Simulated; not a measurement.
# Au: scans of the energy surface, part 3 of 3

The task, for Au: break the symmetry and see whether a relaxation comes back and disturb the structure and relax it again.

DFT PBE, scalar-relativistic, plane waves, PAW.

### Step 9. Zero of the scan

Input file input.yaml:

```yaml
crystal:
  lattice:
    - [1.4327106727, -2.5703810381, 0.0]
    - [4.2981320181, 2.5703810381, 0.0]
    - [-2.8654213454, 0.0, 4.8921328885]
  atoms:
    - { symbol: Au, position: [0.6209271656, 0.2930242781, 0.25] }
    - { symbol: Au, position: [0.1209271656, 0.7930242781, 0.25] }
    - { symbol: Au, position: [0.3790728344, 0.7069757219, 0.75] }
    - { symbol: Au, position: [0.8790728344, 0.2069757219, 0.75] }
basis:
  ecutwfc: 420
kpoints:
  mp_grid: { grid: [12, 12, 12] }
hamiltonian:
  xc: pbe
scf:
  occupations: { method: gaussian, width: 0.15 }
output:
  forces: true
  stress: true
  eigenvalues: true
  write_density: true
  write_potential: true
  elf: true
  volumetric_format: npy
```

On the command line:

```sh
$ dft run input.yaml --threads 1 --pin off --max-ram 2560MiB --backend cpu --events-out ev --progress --plain --runs-dir out
```

Log:

```text
Warning: RAYON_NUM_THREADS=1 ignored (pool sized by the plan → 1); use --threads N
Engine: dft, aarch64-unknown-linux-gnu
Pseudopotentials: kind: paw
Pseudopotential: Au, paw, valence charge 19, recommended cutoff 420 eV (normal), Au.paw
Functional definition: PBE
  parameter kappa = 0.804
  parameter beta = 0.06672455060314922
  exchange = pbe_x(kappa = kappa, mu = beta*pi^2/3)
  correlation = pbe_c(beta = beta)
Crystal: 4 atoms, lattice volume = 72.063 Å³
Basis set: ecut = 420 eV, 1409 PW (Γ), exchange–correlation on 40×72×80 points (8 copies of the dense FFT grid, shifted against one another)
Bands: 46, of which v1, the nominal top of the filled ones, is band 38 counted from 1 (37 counted from 0)
Symmetry: 8 space group operations
Space group: Cmcm (ITA 63), of the structure as read, at distance tolerance 4.2e-5 Å
k-points: 476 of 1728
Non-local potential: Au, projectors of the file, l = 0: 3, l = 1: 2, l = 2: 2, l = 3: 1
PAW form: soft (Blöchl's): semilocal exchange-correlation on the pseudo side does not see the compensation charge
PAW one-centre angular grid: Au, 590 points (default); XC on 64 Gauss nodes
Initial density: superposition of atomic densities (neutral atoms: chi_scale 0, normalization atom), corrected by the library's trained network
Initial wavefunctions: pseudopotential atomic-orbital guess
Functional: x = pbe(κ = 0.804, μ = 0.2195149727645171), c = pbe(β = 0.06672455060314922)
SCF iter   1: F=—  HF=-52597.274686 eV  |F-HF|=—  |Δ(HF+E_count)|=         —  Δρ=1.93e-3  dr2=6.07e-4  ethr=1.77e-3  ⟨swp⟩=5.8  Hψ=70849  notcnv=0  defer=344
preconditioner: auto → Kerker (q_TF=auto, 2.753 Å⁻¹)  [metal: Δε(μ)=0.005 eV  Ē_g=10.344 eV  σ=0.150 eV  W_gap=0.02  n_scr=22 (ndim 8)  ℏωp=29.0 eV  f_vac=0.000  D(μ)=1.39/eV (n_scr^D=6)]
SCF iter   2: F=—  HF=-52597.278146 eV  |F-HF|=—  |Δ(HF+E_count)|=   3.46e-3  Δρ=1.14e-3  dr2=2.34e-4  ethr=7.99e-7  ⟨swp⟩=2.6  Hψ=45337  notcnv=0  defer=346
SCF iter   3: F=—  HF=-52597.278733 eV  |F-HF|=—  |Δ(HF+E_count)|=   5.87e-4  Δρ=7.64e-5  dr2=8.15e-7  ethr=3.07e-7  ⟨swp⟩=2.0  Hψ=31366  notcnv=0  defer=346
SCF iter   4: F=—  HF=-52597.278722 eV  |F-HF|=—  |Δ(HF+E_count)|=   1.08e-5  Δρ=1.85e-5  dr2=8.06e-8  ethr=1.07e-9  ⟨swp⟩=2.0  Hψ=31327  notcnv=0  defer=346
iter 5 did not close the SCF: its close was put off for the readings that it lacked (scf_convergence_deferred on its scf_iter line)
SCF iter   5: F=-52597.278722 eV  HF=-52597.278722 eV  |F-HF|=1.43e-9  |Δ(HF+E_count)|=   1.43e-7  Δρ=2.95e-6  dr2=4.29e-9  ethr=1.06e-10  ⟨swp⟩=2.0  Hψ=30995  notcnv=0  defer=346
SCF iter   6: F=-52597.278722 eV  HF=-52597.278722 eV  |F-HF|=3.64e-11  |Δ(HF+E_count)|=   1.81e-9  Δρ=9.19e-7  dr2=5.07e-10  ethr=5.64e-12  ⟨swp⟩=8.9  Hψ=132441  notcnv=0
SCF 1 converged in 6 iterations: F = -52597.278722 eV  dr2 = 5.07e-10
SCF converged after 6 iterations
Free energy (F): -52597.278722 eV
Harris-Foulkes:  -52597.278722 eV  (|F-HF|=3.64e-11)
Internal energy: -52597.263085 eV  (E = F + TS)
E sigma→0 (E₀):  -52597.270904 eV
Entropy (-TS):   -0.015638 eV (-3.909 meV/atom)
Fermi energy:    19.109322 eV
--- Per-component energies (eV) ---
  E_band       = -922.805763
  E_kinetic    = 2416.585270
  E_local      = -7151.549267  (includes V_loc(G=0)·N_el)
  E_nonlocal   = 297.520589
  E_hartree    = 3030.091204
  E_xc         = -910.633722
  E_vxc        = -1099.010426  (∫ρ·V_xc dr)
  E_paw        = -38827.066529  (= ΣΔE_a)
  E_vpaw       = -1446.539117  (= ΣTr[D̂ρ^β])
  E_aug_tail   = 0.005634  (compensation charges beyond the density's cutoff)
  E_ewald      = -11452.216264
  E_smearing   = -0.015638  (= −TS)
  E_closure    = -0.000000  (closes the sum)
  Σ components = -52597.278722   (vs F -52597.278722, Δ=0.00e0)
--- Forces (eV/Å), atoms counted from 1 ---
  atom   1  Au     0.00619644     0.00577966     0.00000000
  atom   2  Au     0.00619644     0.00577966     0.00000000
  atom   3  Au    -0.00619644    -0.00577966    -0.00000000
  atom   4  Au    -0.00619644    -0.00577966    -0.00000000
  max |Σ_I F_I| component: 1.73e-18 eV/Å
--- Stress (GPa, compression-positive) ---
        0.629650      -0.166681       0.000000
       -0.166681      -0.414356      -0.000000
        0.000000      -0.000000      -0.030162
  P = ⅓ Tr σ = 0.0617 GPa (0.617 kbar)
--- Band table (eV; the first three rows and the last of 476) ---
  k-point 0: bands = ["-86.1012", "-86.0937", "-86.0900", "-86.0900", "-37.6547", "-37.6547", "-37.6242", "-37.5224", "-37.5224", "-37.5099", "-37.5099", "-37.4956", "-37.4904", "-37.4741", "-37.4663", "-37.4649", "9.8507", "12.2326", "12.6494", "12.6494", "13.6504", "13.6504", "14.5662", "14.6186", "14.9587", "15.0646", "15.3133", "15.6704", "15.8195", "15.8195", "15.8442", "16.7966", "16.7966", "17.0098", "17.0127", "17.4177", "17.4177", "18.2526", "19.8253", "19.8253", "21.5833", "22.9749", "22.9749", "32.1163", "32.1163", "32.2852"]
  k-point 1: bands = ["-86.1011", "-86.0938", "-86.0904", "-86.0897", "-37.6570", "-37.6509", "-37.6215", "-37.5251", "-37.5238", "-37.5112", "-37.5060", "-37.4952", "-37.4900", "-37.4745", "-37.4676", "-37.4668", "9.9058", "12.2296", "12.5370", "12.7840", "13.6077", "13.7240", "14.5543", "14.6083", "14.9421", "15.0473", "15.2968", "15.5294", "15.7099", "15.8871", "16.1277", "16.3466", "16.9992", "17.0074", "17.1518", "17.3943", "17.4541", "17.8349", "19.4658", "20.1724", "22.1090", "23.0049", "23.1475", "31.3138", "31.8056", "32.2682"]
  k-point 2: bands = ["-86.1007", "-86.0942", "-86.0907", "-86.0894", "-37.6576", "-37.6461", "-37.6136", "-37.5301", "-37.5284", "-37.5089", "-37.5029", "-37.4941", "-37.4889", "-37.4756", "-37.4756", "-37.4680", "10.0686", "12.2140", "12.4817", "12.8689", "13.6890", "13.7593", "14.5222", "14.5851", "14.8958", "15.0092", "15.2513", "15.2745", "15.8184", "15.9202", "16.0003", "16.4433", "16.9653", "16.9885", "16.9982", "17.2511", "17.3754", "17.4818", "19.2575", "20.4291", "23.2486", "23.2740", "23.4909", "30.5691", "30.9142", "31.9533"]
  k-point 475: bands = ["-86.0916", "-86.0916", "-86.0913", "-86.0888", "-37.6522", "-37.6316", "-37.6310", "-37.6310", "-37.5523", "-37.5359", "-37.5163", "-37.5163", "-37.5119", "-37.5119", "-37.5017", "-37.5003", "12.5551", "12.5551", "12.7690", "12.7842", "13.2212", "13.5711", "13.5711", "14.7616", "15.0727", "15.3405", "15.7354", "15.9823", "15.9823", "16.8575", "16.8575", "17.2006", "17.3125", "17.3500", "17.3500", "17.4669", "19.4875", "19.4875", "19.5718", "20.7426", "22.5826", "22.5826", "24.8494", "26.2755", "26.2977", "29.0152"]
```

Run time: 74 s. Hardware: 1 thread of Arm Neoverse V2, shared host; peak memory 1.1 GiB.

Density in a lattice plane of the grid's cell (edges 2.94 and 5.01 Å, at 0.250 of the third edge), which holds Au.

Ten even steps from ' ' (0.19 e/Å³) to '@' (13.94 e/Å³):
```
........                    
--====--::..              ..
++##%%**==::            ..--
##@@@@%%++::            ..==
**%%%%##==::            ..--
==++++==::..              ::
..::::....                  
                            
                            
                            
              ........      
            ..--====--::..  
          ..--++####**==::  
          ..==##@@@@%%++::  
          ..--**%%%%##==::  
            ::==++++==::..  
              ..::::....    
                            
                            
                            
```
Columns run along the first of these edges and rows up along the second, over one cell in 14 and 20 even steps from the bottom left corner. Atoms in the plane (fractional): Au at (0.62, 0.29), Au at (0.12, 0.79).

ELF in the same plane.

Ten even steps from ' ' (0.18) to '@' (0.75):
```
========--::..          ..::
********++==::        ..--==
##%%%%##**++--..      ::==**
%%@@@@%%##++--..    ..::++**
##%%@@%%**++--..    ..::==**
**####**++==::..      ::--++
==++++++==::..        ..::--
::::::::....            ....
                            
            ....::::::..    
          ..::========--::..
        ..--==********++==::
..      ::==**##%%%%##**++--
..    ..::++**%%@@@@%%##++--
..    ..::==**##%%%%%%**++--
        ::--++**####**++==::
        ..::--==++++++==::..
          ....::::::::....  
                            
..::::::..                ..
```
Columns run along the first of these edges and rows up along the second, over one cell in 14 and 20 even steps from the bottom left corner. Atoms in the plane (fractional): Au at (0.62, 0.29), Au at (0.12, 0.79).

Both are smooth fields of the valence electrons: close to the nuclei they are not physical.

The cell is repeated 2 times, 4 atoms in all. The reference gives a free energy of -52597.2787 eV, pressure 0.06 GPa, largest force 0.008 eV/Å and gap on the mesh none (metal).

### Step 10. Breaking the symmetry

A zone-boundary wave of random shape, sigma 0.05 Å. Displacements in the unstrained cell, with the mean shift removed:

| atom | ux (Å) | uy (Å) | uz (Å) |
| --- | --- | --- | --- |
| Au1 | 0.007 | 0.063 | -0.029 |
| Au2 | -0.007 | -0.063 | 0.029 |
| Au3 | 0.009 | 0.115 | 0.034 |
| Au4 | -0.009 | -0.115 | -0.034 |

### Step 11. Single point of the disturbed structure

Input file input.yaml:

```yaml
crystal:
  lattice:
    - [1.4327106727, -2.5703810381, 0.0]
    - [4.2981320181, 2.5703810381, 0.0]
    - [-2.8654213454, 0.0, 4.8921328885]
  atoms:
    - { symbol: Au, position: [0.6009962957, 0.2974126235, 0.2440950423] }
    - { symbol: Au, position: [0.1408580355, 0.7886359327, 0.2559049577] }
    - { symbol: Au, position: [0.3504753556, 0.7232532026, 0.7568854328] }
    - { symbol: Au, position: [0.9076703132, 0.1906982412, 0.7431145672] }
basis:
  ecutwfc: 420
kpoints:
  mp_grid: { grid: [12, 12, 12] }
hamiltonian:
  xc: pbe
scf:
  occupations: { method: gaussian, width: 0.15 }
output:
  forces: true
  stress: true
  eigenvalues: true
```

On the command line:

```sh
$ dft run input.yaml --threads 1 --pin off --max-ram 2560MiB --backend cpu --events-out ev --progress --plain --runs-dir out
```

Log:

```text
Warning: RAYON_NUM_THREADS=1 ignored (pool sized by the plan → 1); use --threads N
Engine: dft, aarch64-unknown-linux-gnu
Pseudopotentials: kind: paw
Pseudopotential: Au, paw, valence charge 19, recommended cutoff 420 eV (normal), Au.paw
Functional definition: PBE
  parameter kappa = 0.804
  parameter beta = 0.06672455060314922
  exchange = pbe_x(kappa = kappa, mu = beta*pi^2/3)
  correlation = pbe_c(beta = beta)
Crystal: 4 atoms, lattice volume = 72.063 Å³
Basis set: ecut = 420 eV, 1409 PW (Γ), exchange–correlation on 40×72×80 points (8 copies of the dense FFT grid, shifted against one another)
Bands: 46, of which v1, the nominal top of the filled ones, is band 38 counted from 1 (37 counted from 0)
Symmetry: 1 space group operations
Space group: P1 (ITA 1), of the structure as read, at distance tolerance 4.2e-5 Å
k-points: 868 of 1728 (time reversal used)
Non-local potential: Au, projectors of the file, l = 0: 3, l = 1: 2, l = 2: 2, l = 3: 1
PAW form: soft (Blöchl's): semilocal exchange-correlation on the pseudo side does not see the compensation charge
PAW one-centre angular grid: Au, 590 points (default); XC on 64 Gauss nodes
Initial density: superposition of atomic densities (neutral atoms: chi_scale 0, normalization atom), corrected by the library's trained network
Initial wavefunctions: pseudopotential atomic-orbital guess
Functional: x = pbe(κ = 0.804, μ = 0.2195149727645171), c = pbe(β = 0.06672455060314922)
SCF iter   1: F=—  HF=-52597.167462 eV  |F-HF|=—  |Δ(HF+E_count)|=         —  Δρ=2.04e-3  dr2=7.85e-4  ethr=1.77e-3  ⟨swp⟩=5.8  Hψ=129504  notcnv=0  defer=664
preconditioner: auto → Kerker (q_TF=auto, 2.753 Å⁻¹)  [metal: Δε(μ)=0.003 eV  Ē_g=10.346 eV  σ=0.150 eV  W_gap=0.01  n_scr=22 (ndim 8)  ℏωp=29.0 eV  f_vac=0.000  D(μ)=1.32/eV (n_scr^D=6)]
SCF iter   2: F=—  HF=-52597.170948 eV  |F-HF|=—  |Δ(HF+E_count)|=   3.49e-3  Δρ=1.21e-3  dr2=2.85e-4  ethr=1.03e-6  ⟨swp⟩=2.6  Hψ=83014  notcnv=0  defer=664
SCF iter   3: F=—  HF=-52597.171536 eV  |F-HF|=—  |Δ(HF+E_count)|=   5.88e-4  Δρ=1.00e-4  dr2=4.18e-6  ethr=3.75e-7  ⟨swp⟩=2.0  Hψ=57167  notcnv=0  defer=664
SCF iter   4: F=—  HF=-52597.171541 eV  |F-HF|=—  |Δ(HF+E_count)|=   5.78e-6  Δρ=3.91e-5  dr2=6.12e-7  ethr=5.51e-9  ⟨swp⟩=2.0  Hψ=56480  notcnv=0  defer=664
iter 5 did not close the SCF: its close was put off for the readings that it lacked (scf_convergence_deferred on its scf_iter line)
SCF iter   5: F=-52597.171542 eV  HF=-52597.171542 eV  |F-HF|=3.43e-8  |Δ(HF+E_count)|=   3.45e-7  Δρ=8.17e-6  dr2=6.67e-8  ethr=8.05e-10  ⟨swp⟩=2.0  Hψ=57114  notcnv=0  defer=664
Error: SIGTERM received: cancelled by the caller after 5 completed SCF iterations
```

Run time: 2 min. Hardware: 1 thread of Arm Neoverse V2, shared host.

It was stopped at the time limit.

### Step 12. Breaking the symmetry

All atoms moved at random, sigma 0.25 Å a component. Displacements in the unstrained cell, with the mean shift removed:

| atom | ux (Å) | uy (Å) | uz (Å) |
| --- | --- | --- | --- |
| Au1 | 0.037 | -0.268 | 0.228 |
| Au2 | 0.131 | 0.069 | 0.024 |
| Au3 | -0.009 | 0.024 | -0.359 |
| Au4 | -0.158 | 0.176 | 0.108 |

### Step 13. The disturbed cell, one point

Input file input.yaml:

```yaml
crystal:
  lattice:
    - [1.4327106727, -2.5703810381, 0.0]
    - [4.2981320181, 2.5703810381, 0.0]
    - [-2.8654213454, 0.0, 4.8921328885]
  atoms:
    - { symbol: Au, position: [0.7288440631, 0.2966785621, 0.2965267875] }
    - { symbol: Au, position: [0.1260892244, 0.8248951063, 0.2548179574] }
    - { symbol: Au, position: [0.33380864, 0.6709783562, 0.6766051673] }
    - { symbol: Au, position: [0.8112580725, 0.2074479755, 0.7720500879] }
basis:
  ecutwfc: 420
kpoints:
  mp_grid: { grid: [12, 12, 12] }
hamiltonian:
  xc: pbe
scf:
  occupations: { method: gaussian, width: 0.15 }
output:
  forces: true
  stress: true
  eigenvalues: true
```

On the command line:

```sh
$ dft run input.yaml --threads 1 --pin off --max-ram 2560MiB --backend cpu --events-out ev --progress --plain --runs-dir out
```

Log:

```text
Warning: RAYON_NUM_THREADS=1 ignored (pool sized by the plan → 1); use --threads N
Engine: dft, aarch64-unknown-linux-gnu
Pseudopotentials: kind: paw
Pseudopotential: Au, paw, valence charge 19, recommended cutoff 420 eV (normal), Au.paw
Functional definition: PBE
  parameter kappa = 0.804
  parameter beta = 0.06672455060314922
  exchange = pbe_x(kappa = kappa, mu = beta*pi^2/3)
  correlation = pbe_c(beta = beta)
Crystal: 4 atoms, lattice volume = 72.063 Å³
Basis set: ecut = 420 eV, 1409 PW (Γ), exchange–correlation on 40×72×80 points (8 copies of the dense FFT grid, shifted against one another)
Bands: 46, of which v1, the nominal top of the filled ones, is band 38 counted from 1 (37 counted from 0)
Symmetry: 1 space group operations
Space group: P1 (ITA 1), of the structure as read, at distance tolerance 4.2e-5 Å
k-points: 868 of 1728 (time reversal used)
Non-local potential: Au, projectors of the file, l = 0: 3, l = 1: 2, l = 2: 2, l = 3: 1
PAW form: soft (Blöchl's): semilocal exchange-correlation on the pseudo side does not see the compensation charge
PAW one-centre angular grid: Au, 590 points (default); XC on 64 Gauss nodes
Initial density: superposition of atomic densities (neutral atoms: chi_scale 0, normalization atom), corrected by the library's trained network
Initial wavefunctions: pseudopotential atomic-orbital guess
Functional: x = pbe(κ = 0.804, μ = 0.2195149727645171), c = pbe(β = 0.06672455060314922)
SCF iter   1: F=—  HF=-52596.079270 eV  |F-HF|=—  |Δ(HF+E_count)|=         —  Δρ=2.74e-3  dr2=2.71e-3  ethr=1.77e-3  ⟨swp⟩=5.9  Hψ=131240  notcnv=0  defer=673
preconditioner: auto → Kerker (q_TF=auto, 2.753 Å⁻¹)  [metal: Δε(μ)=0.004 eV  Ē_g=10.476 eV  σ=0.150 eV  W_gap=0.01  n_scr=22 (ndim 8)  ℏωp=29.0 eV  f_vac=0.000  D(μ)=1.21/eV (n_scr^D=6)]
SCF iter   2: F=—  HF=-52596.083346 eV  |F-HF|=—  |Δ(HF+E_count)|=   4.08e-3  Δρ=1.58e-3  dr2=8.45e-4  ethr=3.57e-6  ⟨swp⟩=2.0  Hψ=66214  notcnv=0  defer=672
SCF iter   3: F=—  HF=-52596.083861 eV  |F-HF|=—  |Δ(HF+E_count)|=   5.16e-4  Δρ=3.46e-4  dr2=7.82e-5  ethr=1.11e-6  ⟨swp⟩=2.0  Hψ=56021  notcnv=0  defer=672
SCF iter   4: F=—  HF=-52596.083879 eV  |F-HF|=—  |Δ(HF+E_count)|=   1.79e-5  Δρ=9.36e-5  dr2=6.48e-6  ethr=1.03e-7  ⟨swp⟩=2.0  Hψ=56112  notcnv=0  defer=672
Error: SIGTERM received: cancelled by the caller after 4 completed SCF iterations
```

Wall time 1.7 min (1 thread of Arm Neoverse V2, shared host).

The run hit its time limit, so its numbers aren't used.

### Step 14. What came out

The summary covers parts 1 to 3. Changes of volume or cell count from the first structure of part 1.

| quantity | value |
| --- | --- |
| cost of the disturbance (symmetry broken, then relaxed, step 3) | 1.4 meV/atom |
| end of the relaxation, from the reference (symmetry broken, then relaxed, step 3) | -0.0 meV/atom |
| final space group (symmetry broken, then relaxed, step 3) | Cmcm (tolerance 0.05 Å; reference Cmcm) |
| volume change (symmetry broken, then relaxed, step 3) | -0.02 % |
| step 5, run with occupations.method fermi_dirac, occupations.width 1.0 (against step 4) | converged, 6 SCF cycles; not a sound result |
| step 8, run with ecutwfc 600 eV (against step 7) | -1.3 meV/atom |

**Reading.** Symmetry broken, then relaxed, step 3: the relaxation returns to the undisturbed structure, within 1.5 meV/atom: a sign of a true local minimum against this disturbance. Test of stability by relaxation, step 10: this part did not finish, so it gives no result. Test of stability by relaxation, step 12: this part did not finish, so it gives no result. Spin-orbit coupling is left out for Au.
